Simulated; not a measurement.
**CsCaBr3: a sublattice displacement scan**

This session takes CsCaBr3 and sets out to map the energy as every Cs atom is pushed off its site.

Computed with an electronic-structure code (DFT LDA, scalar-relativistic, plane waves, PAW, unless a step's input says otherwise).

## 1. Starting point

The structure is cubic, space group Pm-3m (No. 221). Conventional cell: a = 5.709 Å, b = 5.709 Å, c = 5.709 Å, α = 90.00°, β = 90.00°, γ = 90.00°. Around Cs (site symmetry m-3m) lie 12 Br at 4.04 Å. Ca (site symmetry m-3m) has 6 Br at 2.85 Å as nearest neighbours. Br (site symmetry 4/mmm) has 2 Ca at 2.85 Å and 4 Cs at 4.04 Å as nearest neighbours.

As a file:

```
Cs Ca Br
1.0
     5.70867    0.00000    0.00000
     0.00000    5.70867    0.00000
     0.00000    0.00000    5.70867
Cs Ca Br
1 1 3
Direct
  0.00000 0.00000 0.00000
  0.50000 0.50000 0.50000
  0.50000 0.00000 0.50000
  0.00000 0.50000 0.50000
  0.50000 0.50000 0.00000
```

It goes back to a database entry, which need not be the stable form.

No relaxation comes first: the listed cell is the starting point.

## 2. The reference cell

Reference values: F = -15368.9452 eV; pressure -2.08 GPa; largest force 0.000 eV/Å; gap on the mesh 4.08 eV. It was computed beforehand with the settings of the runs below.

## 3. Next: a sublattice displacement scan

Every Cs atom is moved by x along the Cartesian unit vector (-0.577, -0.577, -0.577); the cell and all other atoms stay fixed. Forces below are components along that vector, summed over the moved atoms.

## 4. Point x = -0.100 Å

The input, input.yaml:

```yaml
crystal:
  lattice:
    - [5.70866573, 0.0, 0.0]
    - [0.0, 5.70866573, 0.0]
    - [0.0, 0.0, 5.70866573]
  atoms:
    - { symbol: Cs, position: [0.0101135764, 0.0101135764, 0.0101135764] }
    - { symbol: Ca, position: [0.5, 0.5, 0.5] }
    - { symbol: Br, position: [0.5, 0.0, 0.5] }
    - { symbol: Br, position: [0.0, 0.5, 0.5] }
    - { symbol: Br, position: [0.5, 0.5, 0.0] }
basis:
  ecutwfc: 420
kpoints:
  mp_grid: { grid: [4, 4, 4] }
hamiltonian:
  xc: lda
scf:
  occupations: { method: gaussian, width: 0.05 }
output:
  forces: true
  stress: true
  eigenvalues: true
```

The program printed, cut to the lines that bear on the results:

```text
Warning: RAYON_NUM_THREADS=1 ignored (pool sized by the plan → 1); use --threads N
[...]
Pseudopotentials: kind: paw
Pseudopotential: Cs, paw, valence charge 9, recommended cutoff 420 eV (normal), Cs.paw
Pseudopotential: Ca, paw, valence charge 10, recommended cutoff 420 eV (normal), Ca.paw
Pseudopotential: Br, paw, valence charge 7, recommended cutoff 420 eV (normal), Br.paw
Functional definition: SPW92
[...]
Crystal: 5 atoms, lattice volume = 186.039 Å³
Basis set: ecut = 420 eV, 3695 PW (Γ)
Bands: 25, of which v1, the nominal top of the filled ones, is band 20 counted from 1 (19 counted from 0)
Symmetry: 6 space group operations
Space group: R3m (ITA 160), of the structure as read, at distance tolerance 5.7e-5 Å
k-points: 13 of 64 (time reversal used)
[...]
SCF iter   1: F=—  HF=-15368.948254 eV  |F-HF|=—  |Δ(HF+E_count)|=         —  Δρ=3.89e-3  dr2=1.81e-2  ethr=1.77e-3  ⟨swp⟩=10.0  Hψ=2028  notcnv=0
[...]
SCF iter   7: F=-15368.944763 eV  HF=-15368.944763 eV  |F-HF|=9.28e-10  |Δ(HF+E_count)|=   7.01e-8  Δρ=1.34e-6  dr2=6.23e-9  ethr=2.50e-10  ⟨swp⟩=7.2  Hψ=1629  notcnv=0
[...]
SCF converged after 7 iterations
Free energy (F): -15368.944763 eV
[...]
E sigma→0 (E₀):  -15368.944763 eV
Fermi energy:    3.999235 eV
[...]
--- Forces (eV/Å), atoms counted from 1 ---
  atom   1  Cs    -0.00509740    -0.00509740    -0.00509740
  atom   2  Ca     0.00857577     0.00857577     0.00857577
  atom   3  Br    -0.00570096     0.00792271    -0.00570096
  atom   4  Br     0.00792271    -0.00570096    -0.00570096
  atom   5  Br    -0.00570096    -0.00570096     0.00792271
[...]
--- Stress (GPa, compression-positive) ---
       -2.066712       0.006551       0.006551
        0.006551      -2.066712       0.006551
        0.006551       0.006551      -2.066712
  P = ⅓ Tr σ = -2.0667 GPa (-20.667 kbar)
--- Band table (eV; the first three rows and the last of 13) ---
  k-point 0: bands = ["-36.6530", "-17.9371", "-17.9370", "-17.9370", "-17.7502", "-11.1362", "-10.8140", "-10.8140", "-4.5017", "-4.5005", "-4.5005", "0.1878", "0.1878", "0.1887", "1.3780", "1.3780", "1.3803", "1.7065", "1.7065", "1.7073", "6.0396", "6.4728", "6.4756", "6.4756"]
[...]
```

Run time: 5.2 s. Hardware: 1 thread of an Arm CPU, shared host; peak memory 0.34 GiB.

## 5. Point x = 0.075 Å

Edit input.yaml of step 4 so:

```diff
@@ -6,3 +6,3 @@
   atoms:
-    - { symbol: Cs, position: [0.0101135764, 0.0101135764, 0.0101135764] }
+    - { symbol: Cs, position: [-0.0075851823, -0.0075851823, -0.0075851823] }
     - { symbol: Ca, position: [0.5, 0.5, 0.5] }
```

The program printed, cut to the lines that bear on the results:

```text
[...]
SCF converged after 7 iterations
Free energy (F): -15368.944951 eV
[...]
E sigma→0 (E₀):  -15368.944951 eV
Fermi energy:    3.999186 eV
[...]
--- Forces (eV/Å), atoms counted from 1 ---
  atom   1  Cs     0.00364050     0.00364050     0.00364050
  atom   2  Ca    -0.00641312    -0.00641312    -0.00641312
  atom   3  Br     0.00435808    -0.00594257     0.00435808
  atom   4  Br    -0.00594257     0.00435808     0.00435808
  atom   5  Br     0.00435808     0.00435808    -0.00594257
[...]
--- Stress (GPa, compression-positive) ---
       -2.071777       0.003684       0.003684
        0.003684      -2.071777       0.003684
        0.003684       0.003684      -2.071777
  P = ⅓ Tr σ = -2.0718 GPa (-20.718 kbar)
--- Band table (eV; the first three rows and the last of 13) ---
  k-point 0: bands = ["-36.6525", "-17.9365", "-17.9365", "-17.9365", "-17.7515", "-11.1356", "-10.8134", "-10.8134", "-4.5023", "-4.5016", "-4.5016", "0.1884", "0.1884", "0.1889", "1.3793", "1.3793", "1.3806", "1.7071", "1.7071", "1.7075", "6.0391", "6.4738", "6.4753", "6.4753"]
[...]
```

It took 4.9 s on 1 thread of an Arm CPU, shared host; peak memory 0.34 GiB.

## 6. Point x = -0.050 Å

Edit input.yaml of step 5 so:

```diff
@@ -6,3 +6,3 @@
   atoms:
-    - { symbol: Cs, position: [-0.0075851823, -0.0075851823, -0.0075851823] }
+    - { symbol: Cs, position: [0.0050567882, 0.0050567882, 0.0050567882] }
     - { symbol: Ca, position: [0.5, 0.5, 0.5] }
```

The program printed, cut to the lines that bear on the results:

```text
Warning: RAYON_NUM_THREADS=1 ignored (pool sized by the plan → 1); use --threads N
[...]
Pseudopotentials: kind: paw
Pseudopotential: Cs, paw, valence charge 9, recommended cutoff 420 eV (normal), Cs.paw
Pseudopotential: Ca, paw, valence charge 10, recommended cutoff 420 eV (normal), Ca.paw
Pseudopotential: Br, paw, valence charge 7, recommended cutoff 420 eV (normal), Br.paw
Functional definition: SPW92
[...]
Crystal: 5 atoms, lattice volume = 186.039 Å³
Basis set: ecut = 420 eV, 3695 PW (Γ)
Bands: 25, of which v1, the nominal top of the filled ones, is band 20 counted from 1 (19 counted from 0)
Symmetry: 6 space group operations
Space group: R3m (ITA 160), of the structure as read, at distance tolerance 5.7e-5 Å
k-points: 13 of 64 (time reversal used)
[...]
SCF iter   1: F=—  HF=-15368.948623 eV  |F-HF|=—  |Δ(HF+E_count)|=         —  Δρ=3.89e-3  dr2=1.81e-2  ethr=1.77e-3  ⟨swp⟩=10.0  Hψ=2007  notcnv=0
[...]
SCF converged after 7 iterations
Free energy (F): -15368.945080 eV
[...]
E sigma→0 (E₀):  -15368.945080 eV
Fermi energy:    3.999221 eV
[...]
--- Forces (eV/Å), atoms counted from 1 ---
  atom   1  Cs    -0.00234018    -0.00234018    -0.00234018
  atom   2  Ca     0.00426689     0.00426689     0.00426689
  atom   3  Br    -0.00294453     0.00396189    -0.00294453
  atom   4  Br     0.00396189    -0.00294453    -0.00294453
  atom   5  Br    -0.00294453    -0.00294453     0.00396189
[...]
--- Stress (GPa, compression-positive) ---
       -2.075392       0.001637       0.001637
        0.001637      -2.075392       0.001637
        0.001637       0.001637      -2.075392
  P = ⅓ Tr σ = -2.0754 GPa (-20.754 kbar)
--- Band table (eV; the first three rows and the last of 13) ---
  k-point 0: bands = ["-36.6521", "-17.9361", "-17.9361", "-17.9361", "-17.7524", "-11.1352", "-10.8130", "-10.8130", "-4.5027", "-4.5024", "-4.5024", "0.1888", "0.1888", "0.1890", "1.3803", "1.3803", "1.3809", "1.7075", "1.7075", "1.7077", "6.0388", "6.4745", "6.4752", "6.4752"]
[...]
```

Run time: 4.8 s. Hardware: 1 thread of an Arm CPU, shared host; peak memory 0.34 GiB.

## 7. x = 0.025 Å

Edit input.yaml of step 6 so:

```diff
@@ -6,3 +6,3 @@
   atoms:
-    - { symbol: Cs, position: [0.0050567882, 0.0050567882, 0.0050567882] }
+    - { symbol: Cs, position: [-0.0025283941, -0.0025283941, -0.0025283941] }
     - { symbol: Ca, position: [0.5, 0.5, 0.5] }
```

The program printed, cut to the lines that bear on the results:

```text
Warning: RAYON_NUM_THREADS=1 ignored (pool sized by the plan → 1); use --threads N
[...]
Pseudopotentials: kind: paw
Pseudopotential: Cs, paw, valence charge 9, recommended cutoff 420 eV (normal), Cs.paw
Pseudopotential: Ca, paw, valence charge 10, recommended cutoff 420 eV (normal), Ca.paw
Pseudopotential: Br, paw, valence charge 7, recommended cutoff 420 eV (normal), Br.paw
Functional definition: SPW92
[...]
Crystal: 5 atoms, lattice volume = 186.039 Å³
Basis set: ecut = 420 eV, 3695 PW (Γ)
Bands: 25, of which v1, the nominal top of the filled ones, is band 20 counted from 1 (19 counted from 0)
Symmetry: 6 space group operations
Space group: R3m (ITA 160), of the structure as read, at distance tolerance 5.7e-5 Å
k-points: 13 of 64 (time reversal used)
[...]
SCF iter   1: F=—  HF=-15368.948700 eV  |F-HF|=—  |Δ(HF+E_count)|=         —  Δρ=3.89e-3  dr2=1.82e-2  ethr=1.77e-3  ⟨swp⟩=10.0  Hψ=2003  notcnv=0
[...]
SCF converged after 7 iterations
Free energy (F): -15368.945155 eV
[...]
E sigma→0 (E₀):  -15368.945155 eV
Fermi energy:    3.999275 eV
[...]
--- Forces (eV/Å), atoms counted from 1 ---
  atom   1  Cs     0.00114406     0.00114406     0.00114406
  atom   2  Ca    -0.00213051    -0.00213051    -0.00213051
  atom   3  Br     0.00148398    -0.00198101     0.00148398
  atom   4  Br    -0.00198101     0.00148398     0.00148398
  atom   5  Br     0.00148398     0.00148398    -0.00198101
[...]
--- Stress (GPa, compression-positive) ---
       -2.077548       0.000409       0.000409
        0.000409      -2.077548       0.000409
        0.000409       0.000409      -2.077548
  P = ⅓ Tr σ = -2.0775 GPa (-20.775 kbar)
--- Band table (eV; the first three rows and the last of 13) ---
  k-point 0: bands = ["-36.6519", "-17.9358", "-17.9358", "-17.9358", "-17.7529", "-11.1350", "-10.8127", "-10.8127", "-4.5030", "-4.5029", "-4.5029", "0.1891", "0.1891", "0.1891", "1.3808", "1.3808", "1.3810", "1.7078", "1.7078", "1.7078", "6.0386", "6.4749", "6.4751", "6.4751"]
[...]
```

Wall time 4.9 s (1 thread of an Arm CPU, shared host); peak memory 0.34 GiB.

## 8. x = 0.087 Å

Edit input.yaml of step 7 so:

```diff
@@ -6,3 +6,3 @@
   atoms:
-    - { symbol: Cs, position: [-0.0025283941, -0.0025283941, -0.0025283941] }
+    - { symbol: Cs, position: [-0.0088493793, -0.0088493793, -0.0088493793] }
     - { symbol: Ca, position: [0.5, 0.5, 0.5] }
```

The program printed, cut to the lines that bear on the results:

```text
[...]
SCF converged after 7 iterations
Free energy (F): -15368.944865 eV
[...]
E sigma→0 (E₀):  -15368.944865 eV
Fermi energy:    3.999201 eV
[...]
--- Forces (eV/Å), atoms counted from 1 ---
  atom   1  Cs     0.00434605     0.00434605     0.00434605
  atom   2  Ca    -0.00749200    -0.00749200    -0.00749200
  atom   3  Br     0.00503978    -0.00693272     0.00503978
  atom   4  Br    -0.00693272     0.00503978     0.00503978
  atom   5  Br     0.00503978     0.00503978    -0.00693272
[...]
--- Stress (GPa, compression-positive) ---
       -2.069430       0.005015       0.005015
        0.005015      -2.069430       0.005015
        0.005015       0.005015      -2.069430
  P = ⅓ Tr σ = -2.0694 GPa (-20.694 kbar)
--- Band table (eV; the first three rows and the last of 13) ---
  k-point 0: bands = ["-36.6528", "-17.9368", "-17.9367", "-17.9367", "-17.7509", "-11.1359", "-10.8136", "-10.8136", "-4.5020", "-4.5011", "-4.5011", "0.1881", "0.1881", "0.1888", "1.3787", "1.3787", "1.3805", "1.7069", "1.7069", "1.7074", "6.0393", "6.4733", "6.4754", "6.4754"]
[...]
```

Run time: 4.9 s. Hardware: 1 thread of an Arm CPU, shared host; peak memory 0.34 GiB.

## 9. At x = 0.062 Å

Edit input.yaml of step 8 so:

```diff
@@ -6,3 +6,3 @@
   atoms:
-    - { symbol: Cs, position: [-0.0088493793, -0.0088493793, -0.0088493793] }
+    - { symbol: Cs, position: [-0.0063209852, -0.0063209852, -0.0063209852] }
     - { symbol: Ca, position: [0.5, 0.5, 0.5] }
```

The program printed, cut to the lines that bear on the results:

```text
Warning: RAYON_NUM_THREADS=1 ignored (pool sized by the plan → 1); use --threads N
[...]
Pseudopotentials: kind: paw
Pseudopotential: Cs, paw, valence charge 9, recommended cutoff 420 eV (normal), Cs.paw
Pseudopotential: Ca, paw, valence charge 10, recommended cutoff 420 eV (normal), Ca.paw
Pseudopotential: Br, paw, valence charge 7, recommended cutoff 420 eV (normal), Br.paw
Functional definition: SPW92
[...]
Crystal: 5 atoms, lattice volume = 186.039 Å³
Basis set: ecut = 420 eV, 3695 PW (Γ)
Bands: 25, of which v1, the nominal top of the filled ones, is band 20 counted from 1 (19 counted from 0)
Symmetry: 6 space group operations
Space group: R3m (ITA 160), of the structure as read, at distance tolerance 5.7e-5 Å
k-points: 13 of 64 (time reversal used)
[...]
SCF iter   1: F=—  HF=-15368.948557 eV  |F-HF|=—  |Δ(HF+E_count)|=         —  Δρ=3.89e-3  dr2=1.81e-2  ethr=1.77e-3  ⟨swp⟩=9.8  Hψ=2012  notcnv=0
[...]
SCF converged after 7 iterations
Free energy (F): -15368.945023 eV
[...]
E sigma→0 (E₀):  -15368.945023 eV
Fermi energy:    3.999195 eV
[...]
--- Forces (eV/Å), atoms counted from 1 ---
  atom   1  Cs     0.00297407     0.00297407     0.00297407
  atom   2  Ca    -0.00533834    -0.00533834    -0.00533834
  atom   3  Br     0.00365871    -0.00495232     0.00365871
  atom   4  Br    -0.00495232     0.00365871     0.00365871
  atom   5  Br     0.00365871     0.00365871    -0.00495232
[...]
--- Stress (GPa, compression-positive) ---
       -2.073767       0.002558       0.002558
        0.002558      -2.073767       0.002558
        0.002558       0.002558      -2.073767
  P = ⅓ Tr σ = -2.0738 GPa (-20.738 kbar)
--- Band table (eV; the first three rows and the last of 13) ---
  k-point 0: bands = ["-36.6523", "-17.9363", "-17.9363", "-17.9363", "-17.7520", "-11.1354", "-10.8132", "-10.8132", "-4.5025", "-4.5021", "-4.5021", "0.1886", "0.1886", "0.1890", "1.3799", "1.3799", "1.3808", "1.7073", "1.7073", "1.7076", "6.0389", "6.4742", "6.4752", "6.4752"]
[...]
```

Wall time 4.8 s (1 thread of an Arm CPU, shared host); peak memory 0.34 GiB.

## 10. Results of the scan

Collected from the runs (energy zero: the undisturbed cell):

| x (Å) | ΔE (meV/cell) | force on the moved atoms (eV/Å) | pressure (GPa) | gap on the mesh (eV) |
| --- | --- | --- | --- | --- |
| -0.100 | 0.4 | 0.009 | -2.1 | 4.08 |
| -0.050 | 0.1 | 0.004 | -2.1 | 4.08 |
| 0.000 | 0.0 | 0.000 | -2.1 | 4.08 |
| 0.025 | 0.0 | -0.002 | -2.1 | 4.08 |
| 0.062 | 0.2 | -0.005 | -2.1 | 4.08 |
| 0.075 | 0.2 | -0.006 | -2.1 | 4.08 |
| 0.087 | 0.3 | -0.007 | -2.1 | 4.08 |

Not run, since symmetry makes them alike: 0.100 repeats -0.100, -0.075 repeats 0.075, 0.050 repeats -0.050, -0.025 repeats 0.025. Energy, pressure and gap are the same there.

## 11. Outcome

| quantity | value |
| --- | --- |
| force constant along x, from the points at -0.050, 0 and 0.025 Å | 0.08 eV/Å² |

What this shows: The restoring force grows by 0.08 eV/Å per Å near the site; for the mass of Cs against a rigid frame that is a vibration of about 13 cm⁻¹. The undisturbed cell stays the lowest of the sampled points. The gap on the mesh stays at 4.08 eV. These runs have no spin-orbit coupling; with Cs it would split and shift bands. 
